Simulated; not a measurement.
# Os: response to strain

Os is deformed so: equal xx and yy strain of +1 %. What stress and forces result, by LAPW, PAW and all-electron datasets made for the crystal?

Computed with an electronic-structure code (DFT PBEsol, scalar-relativistic, unless a step's input says otherwise).

## (1) The structure to begin with

Symmetry: Fm-3m, No. 225, cubic system. The conventional cell has a = 3.890 Å, b = 3.890 Å, c = 3.890 Å, α = 90.00°, β = 90.00°, γ = 90.00°. Os (site symmetry m-3m) has 12 Os at 2.75 Å as nearest neighbours.

Coordinates:

```cif
data_structure
_symmetry_space_group_name_H-M 'Fm-3m'
_symmetry_Int_Tables_number 225
_cell_length_a 3.8900
_cell_length_b 3.8900
_cell_length_c 3.8900
_cell_angle_alpha 90.000
_cell_angle_beta 90.000
_cell_angle_gamma 90.000
_cell_volume 58.86
loop_
_atom_site_label
_atom_site_type_symbol
_atom_site_symmetry_multiplicity
_atom_site_Wyckoff_symbol
_atom_site_fract_x
_atom_site_fract_y
_atom_site_fract_z
_atom_site_occupancy
Os1 Os 4 a 0.00000 0.00000 0.00000 1
```

The file gives the conventional cell by its symmetry; the runs use the cell typed in the input.

## (2) The deformed structure

Space group Fm-3m before, I4/mmm after.

## (3) All-electron LAPW

input.yaml

```yaml
crystal:
  lattice:
    - [0.0, 1.96445, 1.945]
    - [1.96445, 0.0, 1.945]
    - [1.96445, 1.96445, 0.0]
  atoms:
    - { symbol: Os, position: [0.0, 0.0, 0.0] }
kpoints:
  mp_grid: { grid: [14, 14, 14] }
  band_path:
    path:
      - [0.0, 0.0, 0.0]
      - [0.0, 0.5, 0.5]
      - [0.25, 0.75, 0.5]
      - [0.0, 0.5, 0.0]
      - [0.0, 0.0, 0.0]
      - [0.5, 0.5, 0.0]
      - [0.3775125, 0.6224875, 0.0]
      - [-0.3775125, 0.3775125, 0.0]
      - [0.0, 0.0, 0.0]
    npoints: 5
scf:
  occupations: { method: fermi_dirac, width: 0.03 }
hamiltonian:
  xc: pbesol
  pseudopotentials: { kind: all_electron, lapw: { basis_error: 0.00025 } }
output:
  forces: true
  stress: true
  eigenvalues: true
```

The run is started by

```
$ dft run input.yaml --threads 1 --pin off --max-ram 3072MiB --backend cpu --events-out ev --progress --plain --runs-dir out
```

Output, shortened:

```text
LAPW: plane waves up to 9.089 Å⁻¹, error target 2.5e-4 eV per atom; small_component_spin mean_spin; Os in spheres of 1.382 Å, 46 of its electrons in bands, Dirac shells []
[...]
Pseudopotentials: kind: all_electron
Pseudopotential: Os, LAPW, valence charge 46, Koelling and Harmon's equation, gaussian nucleus
Functional definition: PBEsol
[...]
Crystal: 1 atoms, lattice volume = 15.012 Å³
Basis set: ecut = 314.7082471601247 eV, 173 PW (Γ), FFT grids on a1, a2, −a2+a3, exchange–correlation at level 2
Bands: 28, of which v1, the nominal top of the filled ones, is band 23 counted from 1 (22 counted from 0)
Symmetry: 16 space group operations
Space group: I4/mmm (ITA 139), of the structure as read, at distance tolerance 2.5e-5 Å
k-points: 244 of 2744
[...]
SCF iter   1: F=—  HF=-469292.385571 eV  |F-HF|=—  |Δ(HF+E_count)|=         —  Δρ=2.51e-2  dr2=4.24e-2  ethr=9.16e-5  ⟨swp⟩=3.0  Hψ=42476  notcnv=0
[...]
the basis was enlarged: its passes take 515.4 KiB over the memory plan, 1 of 1 planned eigensolver slots
[...]
SCF iter   8: F=-469292.203349 eV  HF=-469292.203349 eV  |F-HF|=5.02e-8  |Δ(HF+E_count)|=   1.67e-7  Δρ=1.98e-5  dr2=4.89e-8  ethr=1.68e-9  ⟨swp⟩=2.0  Hψ=19953  notcnv=0
[...]
NSCF: frozen V_eff on 41 k-points
SCF converged after 8 iterations
Free energy (F): -469292.203349 eV
[...]
E sigma→0 (E₀):  -469292.201095 eV
Entropy (-TS):   -0.004508 eV (-4.508 meV/atom)
Fermi energy:    29.823881 eV
[...]
--- Forces (eV/Å), atoms counted from 1 ---
  atom   1  Os    -0.00000000     0.00000000     0.00000000
[...]
--- Stress (GPa, compression-positive) ---
      -26.837851       0.000000      -0.000000
        0.000000     -26.837851      -0.000000
       -0.000000      -0.000000     -24.522926
  P = ⅓ Tr σ = -26.0662 GPa (-260.662 kbar)
--- Band table (eV; the first three rows and the last of 244) ---
[...]
```

Wall time 26 s (1 thread of Intel Xeon 6975P-C (Granite Rapids), shared host); peak memory 0.6 GiB.

Result: pressure -26.07 GPa; no gap.

## (4) PAW on the default files

input.yaml

```yaml
crystal:
  lattice:
    - [0.0, 1.96445, 1.945]
    - [1.96445, 0.0, 1.945]
    - [1.96445, 1.96445, 0.0]
  atoms:
    - { symbol: Os, position: [0.0, 0.0, 0.0] }
kpoints:
  mp_grid: { grid: [14, 14, 14] }
scf:
  occupations: { method: fermi_dirac, width: 0.03 }
hamiltonian:
  xc: pbesol
  pseudopotentials: { kind: paw }
output:
  forces: true
  stress: true
  eigenvalues: true
  efg: { contact_densities: true }
```

The run is started by

```
$ dft run input.yaml --threads 1 --pin off --max-ram 3072MiB --backend cpu --events-out ev --progress --plain --runs-dir out
```

Output, shortened:

```text
Os: output.efg is read without spin–orbit coupling, which moves field gradients at and beside such atoms by some per cent and up to a factor of two; PAW files take it under magnetization.noncollinear and magnetization.spin_orbit
[...]
Pseudopotentials: kind: paw
Pseudopotential: Os, paw, valence charge 16, recommended cutoff 420 eV (normal)
[... 1 set-up line as earlier in the session ...]
[...]
Crystal: 1 atoms, lattice volume = 15.012 Å³
Basis set: ecut = 420 eV, 283 PW (Γ), exchange–correlation on 40×40×40 points (8 copies of the dense FFT grid, shifted against one another)
Bands: 12, of which v1, the nominal top of the filled ones, is band 8 counted from 1 (7 counted from 0)
[... 2 set-up lines as earlier in the session ...]
k-points: 244 of 2744
[...]
SCF converged after 6 iterations
Free energy (F): -11250.815611 eV
[...]
E sigma→0 (E₀):  -11250.813359 eV
Entropy (-TS):   -0.004503 eV (-4.503 meV/atom)
Fermi energy:    23.564192 eV
[...]
--- Forces (eV/Å), atoms counted from 1 ---
  atom   1  Os     0.00000000    -0.00000000     0.00000000
[...]
--- Stress (GPa, compression-positive) ---
      -26.880890       0.000000      -0.000000
        0.000000     -26.880890      -0.000000
       -0.000000      -0.000000     -24.562125
  P = ⅓ Tr σ = -26.1080 GPa (-261.080 kbar)
--- PAW observables at the nuclei: V_zz in 10²¹ V/m², potentials from the cell's mean, atoms counted from 1 ---
  atom   1  Os V_zz =    +0.061379   η = 0.0000   by run symmetry: allowed
            electrostatic potential = -15467.303764 V   contact ρ = 10298568.736520 e/Å³
--- Band table (eV; the first three rows and the last of 244) ---
  k-point 0: bands = ["-62.7832", "-21.7316", "-21.7313", "-21.7313", "13.3421", "20.8467", "20.8467", "20.9781", "23.5663", "23.7327", "37.0275", "42.2345"]
[...]
```

Wall time 2.5 s (1 thread of Intel Xeon 6975P-C (Granite Rapids), shared host); peak memory 0.43 GiB.

This run gives: pressure -26.11 GPa; no gap; Vzz Os 0.06 (η = 0.00) (10²¹ V/m²).

## (5) Datasets made for this crystal

input.yaml, as its differences from that of step 4:

```diff
@@ -13,3 +13,3 @@
   xc: pbesol
-  pseudopotentials: { kind: paw }
+  pseudopotentials: { kind: all_electron, datasets: crystal }
 output:
```

The run is started by

```
$ dft run input.yaml --threads 1 --pin off --max-ram 3072MiB --backend cpu --events-out ev --progress --plain --runs-dir out
```

Output, shortened:

```text
[...]
Os: output.efg is read without spin–orbit coupling, which moves field gradients at and beside such atoms by some per cent and up to a factor of two; PAW files take it under magnetization.noncollinear and magnetization.spin_orbit
[...]
[... 1 set-up line as earlier in the session ...]
Pseudopotential: Os, paw, valence charge 30, recommended cutoff 300 eV (normal), Koelling and Harmon's equation, gaussian nucleus
[... 1 set-up line as earlier in the session ...]
[...]
Crystal: 1 atoms, lattice volume = 15.012 Å³
Basis set: ecut = 300 eV, 169 PW (Γ), exchange–correlation on 32×32×32 points (8 copies of the dense FFT grid, shifted against one another)
Bands: 8, of which v1, the nominal top of the filled ones, is band 4 counted from 1 (3 counted from 0)
[... 2 set-up lines as earlier in the session ...]
k-points: 244 of 2744
[...]
Fermi energy:    29.823867 eV
[...]
  The terms above E_closure are by the made datasets' own strengths, without shells solved beside the bands.
--- Forces (eV/Å), atoms counted from 1 ---
  atom   1  Os     0.00000000    -0.00000000     0.00000000
[...]
--- Stress (GPa, compression-positive) ---
      -26.837472       0.000000      -0.000000
        0.000000     -26.837472      -0.000000
       -0.000000      -0.000000     -24.522669
  P = ⅓ Tr σ = -26.0659 GPa (-260.659 kbar)
  It holds what live shells' own plane waves past their cutoff add
--- PAW observables at the nuclei: V_zz in 10²¹ V/m², potentials from the cell's mean, atoms counted from 1 ---
  atom   1  Os V_zz =    +0.075792   η = 0.0000   by run symmetry: allowed
            electrostatic potential = -15464.473002 V   contact ρ = 10292915.539950 e/Å³
--- Band table (eV; the first three rows and the last of 244) ---
  k-point 0: bands = ["19.6075", "27.1076", "27.1076", "27.2391", "29.8267", "29.9932", "43.2759"]
[...]
```

It took 8.4 s on 1 thread of Intel Xeon 6975P-C (Granite Rapids), shared host; peak memory 0.53 GiB.

In short: pressure -26.07 GPa; no gap; Vzz Os 0.08 (η = 0.00) (10²¹ V/m²).

## (6) Stress and forces compared

Stress (GPa, compression positive):

```csv
method,xx,yy,zz,yz,xz,xy
LAPW,-26.84,-26.84,-24.52,0.00,0.00,0.00
PAW,-26.88,-26.88,-24.56,0.00,0.00,0.00
crystal datasets,-26.84,-26.84,-24.52,0.00,0.00,0.00
```

```
          method  pressure (GPa)  Vzz Os (10²¹ V/m²)  SCF cycles, all passes
            LAPW          -26.07                   –                       8
             PAW          -26.11                0.06                       6
crystal datasets          -26.07                0.08                       7
```

## (7) What came out

| quantity | value |
| --- | --- |
| pressure | LAPW -26.07, PAW -26.11, crystal datasets -26.07 GPa |
| largest shear or deviatoric stress (LAPW) | 1.54 GPa |

In words: The largest part of the stress beyond the pressure is 1.54 GPa in size, in the zz component. No run of the undeformed cell stands beside it, so the pressure holds what the given cell had before the change. PAW: stress within 0.04 GPa of LAPW. Crystal datasets: stress within 0.01 GPa of LAPW. Spin-orbit coupling is left out, though the cell holds Os; in elements this heavy it can shift bands and gaps by tenths of an eV.
